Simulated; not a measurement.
**Molecular dynamics of K$_{3}$AsF$_{6}$**

Input file:

```yaml
accuracy: low
crystal:
  lattice:
    - [8.7423909465, 0.0, 0.0]
    - [0.0, 8.7423909465, 0.0]
    - [0.0, 0.0, 8.7423909465]
  atoms:
    - { symbol: K, position: [0.23554669, 0.21196236, 0.30904362] }
    - { symbol: K, position: [0.75043887, 0.73570387, 0.77603509] }
    - { symbol: K, position: [0.4613879, 0.49437319, 0.53837264] }
    - { symbol: As, position: [-0.0147525, 0.00965812, 0.04602904] }
    - { symbol: F, position: [0.43206358, 0.50743136, 0.24538385] }
    - { symbol: F, position: [0.77188149, 0.57417854, 0.48889097] }
    - { symbol: F, position: [0.55129061, 0.4324295, 0.79549688] }
    - { symbol: F, position: [0.50827994, 0.22646037, 0.51799538] }
    - { symbol: F, position: [0.50287182, 0.76157319, 0.59226663] }
    - { symbol: F, position: [0.22460458, 0.42709803, 0.55850771] }
    - { symbol: K, position: [0.71627952, 0.75966278, 0.25820955] }
    - { symbol: K, position: [0.33321772, 0.2637215, 0.75339695] }
    - { symbol: K, position: [0.00965346, -0.0095697, 0.55160011] }
    - { symbol: As, position: [0.4915546, 0.4855291, 0.01737257] }
    - { symbol: F, position: [0.00904959, -0.11262924, 0.24973613] }
    - { symbol: F, position: [0.26682108, -0.01144446, 0.52842657] }
    - { symbol: F, position: [0.06716477, 0.09585636, 0.84355717] }
    - { symbol: F, position: [0.10429051, 0.70275955, 0.55431259] }
    - { symbol: F, position: [-0.04493862, 0.27199153, 0.46135706] }
    - { symbol: F, position: [0.75731255, -0.06029883, 0.53352573] }
    - { symbol: K, position: [0.82575255, 0.22811931, 0.74962621] }
    - { symbol: K, position: [0.24809388, 0.72305164, 0.26775484] }
    - { symbol: K, position: [0.02502094, 0.49768092, -0.0033085] }
    - { symbol: As, position: [0.519387, -0.02816316, 0.53633668] }
    - { symbol: F, position: [-0.05037276, 0.48590113, 0.71928892] }
    - { symbol: F, position: [0.28309149, 0.45379186, -0.02524014] }
    - { symbol: F, position: [0.04147304, 0.535816, 0.26133433] }
    - { symbol: F, position: [-0.02937941, 0.22895544, 0.13495416] }
    - { symbol: F, position: [-0.013093, 0.80878538, -0.08423165] }
    - { symbol: F, position: [0.73874149, 0.54400784, 0.05886368] }
    - { symbol: K, position: [0.27225078, 0.78752562, 0.7790951] }
    - { symbol: K, position: [0.71195096, 0.29179157, 0.30392946] }
    - { symbol: K, position: [0.48908223, -0.00153359, 0.03789821] }
    - { symbol: As, position: [-0.0103426, 0.50280344, 0.49295819] }
    - { symbol: F, position: [0.48167184, 0.00761211, 0.73641243] }
    - { symbol: F, position: [0.75938813, 0.01335465, -0.0655866] }
    - { symbol: F, position: [0.46665553, -0.08907392, 0.28966824] }
    - { symbol: F, position: [0.43400935, 0.72388462, 0.02171025] }
    - { symbol: F, position: [0.55318448, 0.28478884, 0.05957002] }
    - { symbol: F, position: [0.21216134, 0.05203485, 0.08520053] }
basis:
  ecutwfc: 420.0
kpoints:
  mp_grid: { grid: [1, 1, 1] }
hamiltonian:
  xc: pbe
  dispersion: d3bj
scf:
  occupations: { method: fermi_dirac, width: 0.05 }
  lower_state_search: "off"
md:
  timestep: 2
  n_steps: 400
  ensemble: nvt_langevin
  temperature: 910.0
  initial_velocities: maxwell_boltzmann
  seed: 714152
  friction: 0.005
```

Run as:

```bash
$ dft run input.yaml --threads 2 --pin off --max-ram 5120MiB --backend cpu --events-out ev --progress --plain --runs-dir out
```

It goes on from the last frame of an earlier run, with new velocities.

Output, in part (step lines):

```
md step     0: t =     0.00 fs  T =   887.2 K  F+E_penalty+E_count = -57314.87945637 eV  E_kin = 4.587437 eV  (9 SCF iters)
md step     1: t =     2.00 fs  T =   899.3 K  F+E_penalty+E_count = -57314.84065753 eV  E_kin = 4.649990 eV  (9 SCF iters)
md step     2: t =     4.00 fs  T =   888.1 K  F+E_penalty+E_count = -57314.81748924 eV  E_kin = 4.591831 eV  (9 SCF iters)
md step     3: t =     6.00 fs  T =   900.4 K  F+E_penalty+E_count = -57314.79065463 eV  E_kin = 4.655675 eV  (9 SCF iters)
md step     4: t =     8.00 fs  T =   883.3 K  F+E_penalty+E_count = -57314.75196893 eV  E_kin = 4.567204 eV  (9 SCF iters)
md step     5: t =    10.00 fs  T =   882.7 K  F+E_penalty+E_count = -57314.69123423 eV  E_kin = 4.563839 eV  (7 SCF iters)
md step     6: t =    12.00 fs  T =   851.9 K  F+E_penalty+E_count = -57314.61047593 eV  E_kin = 4.404413 eV  (7 SCF iters)
md step     7: t =    14.00 fs  T =   859.2 K  F+E_penalty+E_count = -57314.51120917 eV  E_kin = 4.442213 eV  (7 SCF iters)
[... lines left out ...]
```

The steps, from the saved trajectory:

| time (fs) | T (K) | potential energy less start (eV) |
| --- | --- | --- |
| 0 | 887 | 0.000 |
| 26 | 765 | 0.984 |
| 52 | 879 | 0.186 |
| 78 | 1007 | 0.033 |
| 104 | 987 | 0.388 |
| 130 | 798 | 1.371 |
| 156 | 908 | 1.363 |
| 182 | 1054 | 0.924 |
| 208 | 1001 | 1.495 |
| 234 | 1037 | 1.920 |
| 260 | 975 | 1.879 |
| 286 | 1067 | 0.953 |
| 312 | 896 | 1.223 |
| 338 | 1011 | 0.659 |
| 364 | 919 | 0.717 |
| 390 | 901 | 0.737 |
| 416 | 761 | 0.788 |
| 442 | 947 | 0.046 |
| 468 | 984 | -0.025 |
| 494 | 811 | 0.719 |
| 520 | 702 | 0.907 |
| 546 | 737 | 0.605 |
| 572 | 926 | -0.246 |
| 598 | 819 | 0.356 |
| 624 | 806 | 0.496 |
| 650 | 796 | 0.589 |
| 676 | 819 | 0.366 |
| 702 | 658 | 0.691 |
| 728 | 852 | -0.527 |
| 754 | 951 | -0.791 |
| 780 | 680 | 0.166 |

All steps were run. A run of 0.8 ps of so small a system gives no equilibrium averages. Limits of this set-up: coarse k mesh, low accuracy level.

Mean squared displacements from the first frame to the last, about the centre of mass: K 0.18 Å², As 0.08 Å², F 1.08 Å².

Last frame:

```xyz
40
Lattice="8.7424 0.0000 0.0000 0.0000 8.7424 0.0000 0.0000 0.0000 8.7424" Properties=species:S:1:pos:R:3
K 2.654 1.690 2.053
K 7.193 6.430 6.584
K 4.633 4.035 4.190
As 0.500 -0.368 -0.006
F 4.069 3.968 1.631
F 6.928 3.842 3.348
F 4.859 4.862 6.550
F 5.198 1.675 4.623
F 4.227 6.633 3.821
F 2.043 3.414 4.699
K 6.649 6.211 1.972
K 2.633 1.581 6.081
K 0.436 -0.421 4.255
As 4.776 4.252 -0.168
F 0.068 0.294 1.826
F 2.910 -0.102 4.084
F 0.754 -0.987 6.628
F 0.948 5.964 3.829
F 0.007 1.950 4.491
F 6.875 -1.450 4.399
K 7.146 1.842 6.281
K 2.559 5.755 1.929
K 0.533 3.897 -0.518
As 4.913 -0.351 4.262
F -0.593 4.345 5.648
F 2.818 4.327 -0.872
F 0.475 3.176 1.878
F 1.296 1.442 -0.489
F -0.466 6.349 0.455
F 6.585 3.626 0.276
K 2.659 6.246 5.850
K 6.594 1.687 2.232
K 4.797 0.024 -0.275
As 0.225 3.938 3.820
F 4.667 -0.548 6.046
F 7.412 0.478 -0.572
F 4.945 -0.123 2.152
F 4.368 6.157 0.430
F 4.777 2.326 -0.881
F 2.269 -0.693 0.569
```

The run took 9.1 min on 2 threads of AMD EPYC 9R45 (Zen 5), with other jobs on the host, peak memory 0.84 GiB.
